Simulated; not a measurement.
**Zr: guest atoms put in**

Aim: for Zr, relax the crystal and test it as a host for H.

Method: DFT PBE, scalar-relativistic, plane waves, PAW.

9 further runs of the same task are left out: 9 set aside as unsound or not needed.

## 1. The starting structure

Symmetry: Ibam, No. 72, orthorhombic system. The conventional cell has a = 5.431 Å, b = 8.336 Å, c = 6.214 Å, α = 90.00°, β = 90.00°, γ = 90.00°. Zr (site symmetry 222) is surrounded by 10 Zr at 3.11 to 3.14 Å. Zr (site symmetry m) has 9 Zr at 2.97 to 3.22 Å as nearest neighbours.

As a file:

```
Zr
1.0
    -2.71552    4.16806    3.10698
     2.71552   -4.16806    3.10698
     2.71552    4.16806   -3.10698
Zr
6
Direct
  0.25000 0.25000 0.00000
  0.75000 0.75000 0.00000
  0.32272 0.07833 0.40105
  0.82272 0.42167 0.24439
  0.67728 0.92167 0.59895
  0.17728 0.57833 0.75561
```

The structure comes from the Materials Project (structure only).

## 2. A first look at the start

input.yaml

```yaml
crystal:
  lattice:
    - [-2.7155207899, 4.16805617, 3.106983508]
    - [2.7155207899, -4.16805617, 3.106983508]
    - [2.7155207899, 4.16805617, -3.106983508]
  atoms:
    - { symbol: Zr, position: [0.25, 0.25, 0.0] }
    - { symbol: Zr, position: [0.75, 0.75, 0.0] }
    - { symbol: Zr, position: [0.32271864, 0.07833191, 0.40105055] }
    - { symbol: Zr, position: [0.82271864, 0.42166809, 0.24438673] }
    - { symbol: Zr, position: [0.67728136, 0.92166809, 0.59894945] }
    - { symbol: Zr, position: [0.17728136, 0.57833191, 0.75561327] }
basis:
  ecutwfc: 420
kpoints:
  mp_grid: { grid: [4, 4, 4] }
hamiltonian:
  xc: pbe
scf:
  occupations: { method: gaussian, width: 0.1 }
output:
  forces: true
  stress: true
  eigenvalues: true
```

Command:

```
$ dft run input.yaml --threads 2 --pin off --max-ram 5120MiB --backend cpu --events-out ev --progress --plain --runs-dir out
```

The log of the run, shortened:

```text
Warning: RAYON_NUM_THREADS=2 ignored (pool sized by the plan → 2); use --threads N
[...]
Pseudopotentials: kind: paw
Pseudopotential: Zr, paw, valence charge 12, recommended cutoff 420 eV (normal), Zr.paw
Functional definition: PBE
[...]
Crystal: 6 atoms, lattice volume = 140.665 Å³
Basis set: ecut = 420 eV, 2747 PW (Γ), exchange–correlation on 80×80×80 points (8 copies of the dense FFT grid, shifted against one another)
Bands: 44, of which v1, the nominal top of the filled ones, is band 36 counted from 1 (35 counted from 0)
Symmetry: 8 space group operations
Space group: Ibam (ITA 72), of the structure as read, at distance tolerance 5.2e-5 Å
k-points: 18 of 64
[...]
SCF converged after 6 iterations
Free energy (F): -25102.928396 eV
[...]
E sigma→0 (E₀):  -25102.908164 eV
Entropy (-TS):   -0.040465 eV (-6.744 meV/atom)
Fermi energy:    13.697431 eV
[...]
--- Forces (eV/Å), atoms counted from 1 ---
  atom   1  Zr     0.00000000     0.00000000     0.00000000
  atom   2  Zr     0.00000000     0.00000000     0.00000000
  atom   3  Zr    -0.07757221     0.02967320     0.00000000
  atom   4  Zr     0.07757221     0.02967320     0.00000000
  atom   5  Zr     0.07757221    -0.02967320     0.00000000
  atom   6  Zr    -0.07757221    -0.02967320     0.00000000
[...]
--- Stress (GPa, compression-positive) ---
        0.260554       0.000000       0.000000
        0.000000      -0.339093       0.000000
        0.000000       0.000000      -0.117124
  P = ⅓ Tr σ = -0.0652 GPa (-0.652 kbar)
--- Band table (eV; the first three rows and the last of 18) ---
[...]
```

Run time: 2.1 s. Hardware: 2 threads of Intel Xeon Platinum 8375C at 2.90GHz (Ice Lake), shared host; peak memory 0.51 GiB.

From the probe: pressure -0.1 GPa, largest force 0.08 eV/Å, gap on this mesh none (metal). The gap decides the next run's mesh: 8×8×8 points.

## 3. Relaxing cell and atoms

input.yaml, as its differences from that of step 2:

```diff
@@ -15,3 +15,3 @@
 kpoints:
-  mp_grid: { grid: [4, 4, 4] }
+  mp_grid: { grid: [8, 8, 8] }
 hamiltonian:
@@ -24 +24,10 @@
   eigenvalues: true
+  write_density: true
+  write_potential: true
+  elf: true
+  volumetric_format: npy
+relax:
+  adjacent_minimum: "off"
+  f_tol: 0.02
+  max_steps: 70
+  cell: { stress_tol: 0.1 }
```

Command:

```
$ dft run input.yaml --threads 2 --pin off --max-ram 5120MiB --backend cpu --events-out ev --progress --plain --runs-dir out
```

The log of the run:

```text
Warning: RAYON_NUM_THREADS=2 ignored (pool sized by the plan → 2); use --threads N
Engine: dft, x86_64-unknown-linux-gnu
[... 3 set-up lines as earlier in the session ...]
  parameter kappa = 0.804
  parameter beta = 0.06672455060314922
  exchange = pbe_x(kappa = kappa, mu = beta*pi^2/3)
  correlation = pbe_c(beta = beta)
Crystal: 6 atoms, lattice volume = 140.665 Å³
Basis set: ecut = 420 eV, 2747 PW (Γ), exchange–correlation on 80×80×80 points (8 copies of the dense FFT grid, shifted against one another)
Bands: 44, of which v1, the nominal top of the filled ones, is band 36 counted from 1 (35 counted from 0)
[... 2 set-up lines as earlier in the session ...]
k-points: 95 of 512
Non-local potential: Zr, projectors of the file, l = 0: 3, l = 1: 2, l = 2: 2, l = 3: 2
PAW form: soft (Blöchl's): semilocal exchange-correlation on the pseudo side does not see the compensation charge
PAW one-centre angular grid: Zr, 590 points (default); XC on 64 Gauss nodes
Initial density: superposition of atomic densities (neutral atoms: chi_scale 0, normalization atom), corrected by the library's trained network
Initial wavefunctions: pseudopotential atomic-orbital guess
Functional: x = pbe(κ = 0.804, μ = 0.2195149727645171), c = pbe(β = 0.06672455060314922)
SCF iter   1: F=—  HF=-25102.931501 eV  |F-HF|=—  |Δ(HF+E_count)|=         —  Δρ=4.62e-3  dr2=4.06e-2  ethr=1.77e-3  ⟨swp⟩=6.0  Hψ=16646  notcnv=0
preconditioner: auto → Kerker (q_TF=auto, 2.440 Å⁻¹)  [metal: Δε(μ)=0.006 eV  Ē_g=2.680 eV  σ=0.100 eV  W_gap=0.03  n_scr=26 (ndim 8)  ℏωp=15.3 eV  f_vac=0.000  D(μ)=6.44/eV (n_scr^D=58)]
SCF iter   2: F=—  HF=-25102.930294 eV  |F-HF|=—  |Δ(HF+E_count)|=   1.21e-3  Δρ=2.58e-3  dr2=7.45e-3  ethr=5.64e-5  ⟨swp⟩=2.1  Hψ=5859  notcnv=0
SCF iter   3: F=—  HF=-25102.930445 eV  |F-HF|=—  |Δ(HF+E_count)|=   1.51e-4  Δρ=1.27e-3  dr2=1.91e-3  ethr=1.03e-5  ⟨swp⟩=1.2  Hψ=4253  notcnv=0
SCF iter   4: F=—  HF=-25102.930540 eV  |F-HF|=—  |Δ(HF+E_count)|=   9.49e-5  Δρ=1.39e-4  dr2=1.79e-5  ethr=2.66e-6  ⟨swp⟩=2.0  Hψ=5104  notcnv=0
SCF iter   5: F=—  HF=-25102.930528 eV  |F-HF|=—  |Δ(HF+E_count)|=   1.21e-5  Δρ=2.73e-5  dr2=9.89e-7  ethr=2.48e-8  ⟨swp⟩=2.4  Hψ=7169  notcnv=0
SCF iter   6: F=-25102.930528 eV  HF=-25102.930528 eV  |F-HF|=1.76e-9  |Δ(HF+E_count)|=   6.48e-8  Δρ=5.26e-6  dr2=3.46e-8  ethr=1.39e-10  ⟨swp⟩=11.7  Hψ=28112  notcnv=0
SCF 1 converged in 6 iterations: F = -25102.930528 eV  dr2 = 3.46e-8
relax step   1: F+E_penalty+E_count = -25102.93052786 eV  Δ(F+E_penalty+E_count) = +0.000e0 eV  max|allowed force component| = 2.734e-2 eV/Å  Δτ_max = 0.0000 Å  P = -0.060 GPa  Ω = 140.665 Å³  (6 SCF iters, dr2 threshold 1.00e-7 eV, accepted)
Crystal: 6 atoms, lattice volume = 140.370 Å³
Initial density: handed on by an earlier stage of this run
Initial wavefunctions: those handed on with the density
iter 1 solved again at ethr=4.05e-6 eV; its pass at ethr=3.10e-3 eV (dr2=2.92e-3 eV) is discarded
SCF iter   1: F=—  HF=-25102.931512 eV  |F-HF|=—  |Δ(HF+E_count)|=         —  Δρ=9.66e-4  dr2=3.02e-3  ethr=4.05e-6  ⟨swp⟩=2.2  Hψ=16483  notcnv=0
preconditioner: auto → Kerker (q_TF=auto, 2.441 Å⁻¹)  [metal: Δε(μ)=0.001 eV  Ē_g=2.680 eV  σ=0.100 eV  W_gap=0.01  n_scr=26 (ndim 8)  ℏωp=15.4 eV  f_vac=0.000  D(μ)=6.54/eV (n_scr^D=58)]
SCF iter   2: F=—  HF=-25102.931060 eV  |F-HF|=—  |Δ(HF+E_count)|=   4.52e-4  Δρ=4.78e-4  dr2=6.53e-4  ethr=4.05e-6  ⟨swp⟩=1.7  Hψ=4422  notcnv=0
SCF iter   3: F=—  HF=-25102.930910 eV  |F-HF|=—  |Δ(HF+E_count)|=   1.51e-4  Δρ=1.76e-4  dr2=1.25e-4  ethr=9.06e-7  ⟨swp⟩=2.1  Hψ=4987  notcnv=0
SCF iter   4: F=—  HF=-25102.930886 eV  |F-HF|=—  |Δ(HF+E_count)|=   2.39e-5  Δρ=4.22e-5  dr2=2.30e-6  ethr=1.74e-7  ⟨swp⟩=2.0  Hψ=5254  notcnv=0
SCF iter   5: F=—  HF=-25102.930872 eV  |F-HF|=—  |Δ(HF+E_count)|=   1.36e-5  Δρ=6.82e-6  dr2=6.98e-8  ethr=1.63e-10  ⟨swp⟩=6.6  Hψ=27787  notcnv=0
SCF iter   6: F=-25102.930872 eV  HF=-25102.930872 eV  |F-HF|=1.30e-9  |Δ(HF+E_count)|=   7.56e-9  Δρ=1.42e-6  dr2=3.66e-9  ethr=9.69e-11  ⟨swp⟩=5.5  Hψ=23139  notcnv=0
SCF 2 converged in 6 iterations: F = -25102.930872 eV  dr2 = 3.66e-9
relax step   2: F+E_penalty+E_count = -25102.93087205 eV  Δ(F+E_penalty+E_count) = -3.442e-4 eV  max|allowed force component| = 2.953e-2 eV/Å  Δτ_max = 0.0113 Å  P = +0.077 GPa  Ω = 140.370 Å³  energy of the carried Pulay correction = +3.125e-5 eV  (6 SCF iters, dr2 threshold 1.17e-7 eV, accepted)
Crystal: 6 atoms, lattice volume = 140.537 Å³
iter 1 solved again at ethr=8.65e-7 eV; its pass at ethr=3.10e-3 eV (dr2=6.23e-4 eV) is discarded
SCF iter   1: F=—  HF=-25102.931347 eV  |F-HF|=—  |Δ(HF+E_count)|=         —  Δρ=4.23e-4  dr2=6.27e-4  ethr=8.65e-7  ⟨swp⟩=2.0  Hψ=15462  notcnv=0
preconditioner: auto → Kerker (q_TF=auto, 2.441 Å⁻¹)  [metal: Δε(μ)=0.005 eV  Ē_g=2.679 eV  σ=0.100 eV  W_gap=0.03  n_scr=26 (ndim 8)  ℏωp=15.3 eV  f_vac=0.000  D(μ)=6.48/eV (n_scr^D=58)]
SCF iter   2: F=—  HF=-25102.931254 eV  |F-HF|=—  |Δ(HF+E_count)|=   9.31e-5  Δρ=2.11e-4  dr2=1.43e-4  ethr=8.65e-7  ⟨swp⟩=1.6  Hψ=4374  notcnv=0
SCF iter   3: F=—  HF=-25102.931221 eV  |F-HF|=—  |Δ(HF+E_count)|=   3.28e-5  Δρ=7.70e-5  dr2=2.59e-5  ethr=1.99e-7  ⟨swp⟩=2.0  Hψ=4991  notcnv=0
SCF iter   4: F=—  HF=-25102.931202 eV  |F-HF|=—  |Δ(HF+E_count)|=   1.89e-5  Δρ=1.86e-5  dr2=4.38e-7  ethr=3.60e-8  ⟨swp⟩=2.0  Hψ=5274  notcnv=0
SCF iter   5: F=-25102.931202 eV  HF=-25102.931202 eV  |F-HF|=3.10e-9  |Δ(HF+E_count)|=   8.90e-8  Δρ=2.96e-6  dr2=1.41e-8  ethr=7.57e-11  ⟨swp⟩=8.3  Hψ=26034  notcnv=0
SCF 3 converged in 5 iterations: F = -25102.931202 eV  dr2 = 1.41e-8
relax step   3: F+E_penalty+E_count = -25102.93120225 eV  Δ(F+E_penalty+E_count) = -3.302e-4 eV  max|allowed force component| = 2.610e-3 eV/Å  Δτ_max = 0.0048 Å  P = -0.004 GPa  Ω = 140.537 Å³  energy of the carried Pulay correction = +1.353e-5 eV  (5 SCF iters, dr2 threshold 5.45e-8 eV, accepted)
Initial wavefunctions: pseudopotential atomic-orbital guess (no wavefunctions were taken with the density)
iter 1 solved again at ethr=4.89e-7 eV; its pass at ethr=3.10e-3 eV (dr2=3.52e-4 eV) is discarded
SCF iter   1: F=—  HF=-25102.931204 eV  |F-HF|=—  |Δ(HF+E_count)|=         —  Δρ=4.22e-6  dr2=1.63e-8  ethr=4.89e-7  ⟨swp⟩=2.8  Hψ=25566  notcnv=0
eigensolver tolerance schedule: the retry pair's looser diagonalisation over-reported the residual by 21620.89 of it (diagonalisation noise at an unbounded share of the residual, at the tolerance the schedule requests for it); recorded, not acted on — ethr = c·dr2/N_el stays at c = 1.0e-1
preconditioner: auto → Kerker (q_TF=auto, 2.441 Å⁻¹)  [metal: Δε(μ)=0.004 eV  Ē_g=2.679 eV  σ=0.100 eV  W_gap=0.02  n_scr=26 (ndim 8)  ℏωp=15.3 eV  f_vac=0.000  D(μ)=6.49/eV (n_scr^D=58)]
SCF iter   2: F=—  HF=-25102.931191 eV  |F-HF|=—  |Δ(HF+E_count)|=   1.29e-5  Δρ=2.66e-6  dr2=7.38e-9  ethr=2.26e-11  ⟨swp⟩=3.1  Hψ=10598  notcnv=0
SCF iter   3: F=—  HF=-25102.931191 eV  |F-HF|=—  |Δ(HF+E_count)|=   2.32e-9  Δρ=8.28e-7  dr2=8.60e-10  ethr=1.02e-11  ⟨swp⟩=1.3  Hψ=4250  notcnv=0
SCF iter   4: F=-25102.931191 eV  HF=-25102.931191 eV  |F-HF|=0.00e0  |Δ(HF+E_count)|=  2.33e-10  Δρ=5.67e-7  dr2=1.48e-10  ethr=1.00e-12  ⟨swp⟩=5.7  Hψ=18937  notcnv=0
SCF 4 converged in 4 iterations: F = -25102.931191 eV  dr2 = 1.48e-10
relax step   4: F+E_penalty+E_count = -25102.93119135 eV  Δ(F+E_penalty+E_count) = +1.090e-5 eV  max|allowed force component| = 2.634e-3 eV/Å  Δτ_max = 0.0000 Å  P = -0.004 GPa  Ω = 140.537 Å³  stress off target by 1.02e-2 GPa  SCF on the basis re-selected at this cell (its energy is not comparable with the rows above)  (4 SCF iters)
basis re-selected at this cell: Δ(F+E_penalty+E_count) = +1.090e-5 eV, ΔP = -0.000 GPa vs the last step (what re-selecting the basis moved, of the pressure what is left beyond the Pulay correction that the steps carried, after the strain that the cell walked since its last selection, with what the two solves' SCF thresholds leave and, on support functions, any second-order correction that the steps lacked; it is no measure of the basis error at this ecutwfc). This SCF's stress stands 1.02e-2 GPa from its target on what of the cell is left free (relax.cell.stress_tol is 1.00e-1 GPa) and its largest allowed force component is 2.63e-3 eV/Å (relax.f_tol is 2.00e-2 eV/Å): within both
SCF converged after 4 iterations
Free energy (F): -25102.931191 eV
Harris-Foulkes:  -25102.931191 eV  (|F-HF|=0.00e0)
Internal energy: -25102.898744 eV  (E = F + TS)
E sigma→0 (E₀):  -25102.914968 eV
Entropy (-TS):   -0.032447 eV (-5.408 meV/atom)
Fermi energy:    13.693548 eV
--- Per-component energies (eV) ---
  E_band       = -592.738630
  E_kinetic    = 1996.141279
  E_local      = -3838.269488  (includes V_loc(G=0)·N_el)
  E_nonlocal   = 483.868944
  E_hartree    = 1196.653740
  E_xc         = -968.800358
  E_vxc        = -1144.068938  (∫ρ·V_xc dr)
  E_paw        = -17725.040295  (= ΣΔE_a)
  E_vpaw       = -483.717476  (= ΣTr[D̂ρ^β])
  E_aug_tail   = 0.000148  (compensation charges beyond the density's cutoff)
  E_ewald      = -6247.452714
  E_smearing   = -0.032447  (= −TS)
  E_closure    = 0.000000  (closes the sum)
  Σ components = -25102.931191   (vs F -25102.931191, Δ=0.00e0)
--- Forces (eV/Å), atoms counted from 1 ---
  atom   1  Zr     0.00000000     0.00000000     0.00000000
  atom   2  Zr    -0.00000000     0.00000000     0.00000000
  atom   3  Zr     0.00257052     0.00263352     0.00000000
  atom   4  Zr    -0.00257052     0.00263352     0.00000000
  atom   5  Zr    -0.00257052    -0.00263352     0.00000000
  atom   6  Zr     0.00257052    -0.00263352     0.00000000
  max |Σ_I F_I| component: 3.47e-18 eV/Å
--- Stress (GPa, compression-positive) ---
        0.002726       0.000000       0.000000
        0.000000      -0.010224       0.000000
        0.000000       0.000000      -0.003835
  P = ⅓ Tr σ = -0.0038 GPa (-0.038 kbar)
--- Band table (eV; the first three rows and the last of 95) ---
  k-point 0: bands = ["-34.9964", "-34.8511", "-34.8032", "-34.7933", "-34.7871", "-34.7869", "-13.5044", "-13.4461", "-13.3650", "-13.3023", "-13.1939", "-13.1562", "-13.0747", "-13.0460", "-12.9757", "-12.7803", "-12.7376", "-12.6902", "-12.6500", "-12.5236", "-12.5107", "-12.4551", "-12.4386", "-12.4348", "8.3076", "11.2899", "11.3493", "11.5127", "12.2172", "12.2413", "12.7351", "12.8773", "13.0733", "13.4173", "13.5913", "13.7714", "13.8940", "14.2724", "14.3603", "14.7013", "15.1349", "15.2033", "15.4381", "15.5560"]
  k-point 1: bands = ["-34.9886", "-34.8518", "-34.8058", "-34.7933", "-34.7911", "-34.7877", "-13.5168", "-13.4478", "-13.3519", "-13.2846", "-13.2231", "-13.0889", "-13.0846", "-13.0212", "-12.9269", "-12.8033", "-12.7769", "-12.6873", "-12.6561", "-12.5362", "-12.5115", "-12.4840", "-12.4493", "-12.4396", "8.4733", "11.2535", "11.3490", "11.5485", "12.1932", "12.3509", "12.4253", "12.6850", "13.1486", "13.1792", "13.5095", "13.7564", "14.0932", "14.3703", "14.4598", "14.6172", "14.7886", "15.1658", "15.4168", "15.5390"]
  k-point 2: bands = ["-34.9665", "-34.8526", "-34.8214", "-34.8015", "-34.7933", "-34.7839", "-13.5144", "-13.4586", "-13.3257", "-13.3031", "-13.1246", "-13.1132", "-13.0242", "-12.9559", "-12.8726", "-12.8633", "-12.7688", "-12.7057", "-12.6690", "-12.6008", "-12.5656", "-12.5227", "-12.4602", "-12.4528", "8.9436", "11.2200", "11.2454", "11.5621", "11.8794", "12.1507", "12.5742", "12.6217", "12.8526", "12.9620", "13.2702", "13.8203", "14.0040", "14.4140", "14.5960", "14.6171", "14.9600", "15.1160", "15.2776", "15.4904"]
  k-point 94: bands = ["-34.8994", "-34.8899", "-34.8616", "-34.8271", "-34.7936", "-34.7484", "-13.4821", "-13.2865", "-13.2666", "-13.2174", "-13.1483", "-13.1118", "-13.0614", "-13.0315", "-12.9363", "-12.8296", "-12.8208", "-12.6938", "-12.6804", "-12.6447", "-12.6198", "-12.5172", "-12.4944", "-12.4827", "10.7234", "10.7560", "11.1645", "11.5565", "11.5903", "11.6997", "11.7817", "11.8462", "12.5813", "12.9672", "13.7867", "13.8319", "13.8332", "13.9136", "14.1988", "14.4310", "15.1025", "15.2403", "15.4012", "15.5267"]
--- Relaxed structure (3 steps of the walk, 3 accepted, 1 SCFs on fresh bases) ---
  F+E_penalty+E_count = -25102.93119135 eV   max|allowed force component| = 2.634e-3 eV/Å   (the final SCF, on the basis selected at the relaxed cell)
  cell:  # Å, volume = 140.5371 Å³
    - [-2.7188629099036725, 4.161471971123092, 3.1052516920161253]
    - [2.7188629099036725, -4.161471971123092, 3.1052516920161253]
    - [2.7188629099036725, 4.161471971123092, -3.1052516920161253]
  atoms:
    - { symbol: Zr, position: [0.25, 0.25, 6.130031881515308e-20] }
    - { symbol: Zr, position: [0.7500000000000002, 0.7500000000000002, 6.130031881515306e-20] }
    - { symbol: Zr, position: [0.323092616091908, 0.07725980663597953, 0.4003524227278875] }
    - { symbol: Zr, position: [0.8230926160919079, 0.4227401933640205, 0.24583280945592845] }
    - { symbol: Zr, position: [0.6769073839080922, 0.9227401933640207, 0.5996475772721126] }
    - { symbol: Zr, position: [0.17690738390809216, 0.5772598066359794, 0.7541671905440716] }
```

Run time: 49 s. Hardware: 2 threads of Intel Xeon Platinum 8375C at 2.90GHz (Ice Lake), shared host; peak memory 0.78 GiB.

The steps of the relaxation:

```csv
step,energy from step 1 (eV/cell),largest force component (eV/Å),pressure (GPa),volume (Å³)
1,0.0000,0.0273,-0.06,140.66
2,-0.0003,0.0295,0.08,140.37
3,-0.0007,0.0026,0.00,140.54
4,-0.0007,0.0026,0.00,140.54
```

Step 1 is the start. Step 4 repeats the geometry before it on a plane-wave basis chosen anew for that cell, so its energy need not be comparable with the rows above.

Lengths and angles in the start's conventional setting:

|  | before | after | change |
| --- | --- | --- | --- |
| a (Å) | 5.431 | 5.438 | +0.1 % |
| b (Å) | 8.336 | 8.323 | -0.2 % |
| c (Å) | 6.214 | 6.211 | -0.1 % |
| volume (Å³/atom) | 23.44 | 23.42 | -0.1 % |
| shortest distance (Å) | 2.974 | 2.979 | +0.2 % |
| space group (0.01 Å) | Ibam | Ibam | same |

Forces and stress were held to the start's 8 operations: a distortion of lower symmetry was not tested.

The maps below are laid out on this run's own conventional cell (a, b, c = 5.438, 8.323, 6.211 Å).

Density in a lattice plane of the grid's cell (edges 5.44 and 8.32 Å, at 0.000 of the third edge), which holds Zr.

Ten even steps from '0' (0.14 e/Å³) to '9' (3.93 e/Å³):
```
0000000000000000
0000025641000000
0000169993000000
0000169994000001
4100026741000267
9400000100001699
9300000000001699
4100000000000256
0000000000000000
0000000000000000
0000000000000000
4652000000000001
9996100000000003
9996100001000004
4762000147620001
0100000499961000
0000000399961000
0000000146520000
0000000000000000
0000000000000000
```
Columns run along the first of these edges and rows up along the second, over one cell in 16 and 20 even steps from the bottom left corner. Atoms in the plane (fractional): Zr at (0.08, 0.32), Zr at (0.42, 0.82), Zr at (0.92, 0.68), Zr at (0.58, 0.18).

ELF in the same plane.

Ten even steps from '0' (0.14) to '9' (0.79):
```
2455101210257642
6784169993037755
4773496398114322
1231495298100123
8400079984000799
9810012312314952
9811432247734963
9303775567841699
1025764224551012
0013553111355310
1210155422467520
9996148765577303
9369437742234118
9259413213210018
8997000489970004
1321001892594132
4223411893694377
6557730399961487
2246752012101554
1135531000135531
```
Columns run along the first of these edges and rows up along the second, over one cell in 16 and 20 even steps from the bottom left corner. Atoms in the plane (fractional): Zr at (0.08, 0.32), Zr at (0.42, 0.82), Zr at (0.92, 0.68), Zr at (0.58, 0.18).

Both are smooth fields of the valence electrons: close to the nuclei they are not physical.

Outside the cores ELF peaks at 0.73 between the atoms, 1.8 Å from Zr.

## 4. A run with other settings

input.yaml

```yaml
crystal:
  LATTICE:
    - [-2.7188629099, 4.1614719711, 3.105251692]
    - [2.7188629099, -4.1614719711, 3.105251692]
    - [2.7188629099, 4.1614719711, -3.105251692]
  atoms:
    - { symbol: Zr, position: [0.25, 0.25, 0.0] }
    - { symbol: Zr, position: [0.75, 0.75, 0.0] }
    - { symbol: Zr, position: [0.3230926161, 0.0772598066, 0.4003524227] }
    - { symbol: Zr, position: [0.8230926161, 0.4227401934, 0.2458328095] }
    - { symbol: Zr, position: [0.6769073839, 0.9227401934, 0.5996475773] }
    - { symbol: Zr, position: [0.1769073839, 0.5772598066, 0.7541671905] }
basis:
  ecutwfc: 420
kpoints:
  mp_grid: { grid: [8, 8, 8] }
hamiltonian:
  xc: pbe
scf:
  occupations: { method: gaussian, width: 0.1 }
  max_iter: 75
output:
  forces: true
  eigenvalues: true
  stress: true
```

Command:

```
$ dft run input.yaml --threads 2 --pin off --max-ram 5120MiB --backend cpu --events-out ev --progress --plain --runs-dir out
```

The log of the run:

```text
Error: YAML parse error: error: line 2 column 3: unknown field `LATTICE`, expected one of checkpoint, saddle_side, structure_sha256, lattice, periodic, space_group, setting, atoms, reduce_to_primitive, conventional_axes, supercell, defects, symmetry, host
 --> <input>:2:3
  |
1 | crystal:
2 |   LATTICE:
  |   ^ unknown field `LATTICE`, expected one of checkpoint, saddle_side, structure_sha256, lattice, periodic, space_group, setting, atoms, reduce_to_primitive, conventional_axes, supercell, defects, symmetry, host
3 |     - [-2.7188629099, 4.1614719711, 3.105251692]
4 |     - [2.7188629099, -4.1614719711, 3.105251692]
  |
```

Run time: 0.02 s. Hardware: 2 threads of Intel Xeon Platinum 8375C at 2.90GHz (Ice Lake), shared host; peak memory 0.026 GiB.

## 5. Reading the log

The program refused the input before any cycle. It says: «line 2 column 3: unknown field `LATTICE`, expected one of checkpoint, saddle_side, structure_sha256, lattice, periodic, ...»

The parser met a name that isn't among its keywords: a slip in spelling.

The cure: write the keyword in its listed form.

## 6. Case: 2 H put on empty site 1 in one host cell

The empty site lies 2.18 Å from the nearest host atom; the cell of 1 host cell is widened for the start only if the site is tight.

The cell holds 6 Zr, 2 H: a = 5.861 Å, b = 5.861 Å, c = 5.861 Å, α = 124.72°, β = 89.53°, γ = 116.02°.

(Part 1 of 3 ends here.)
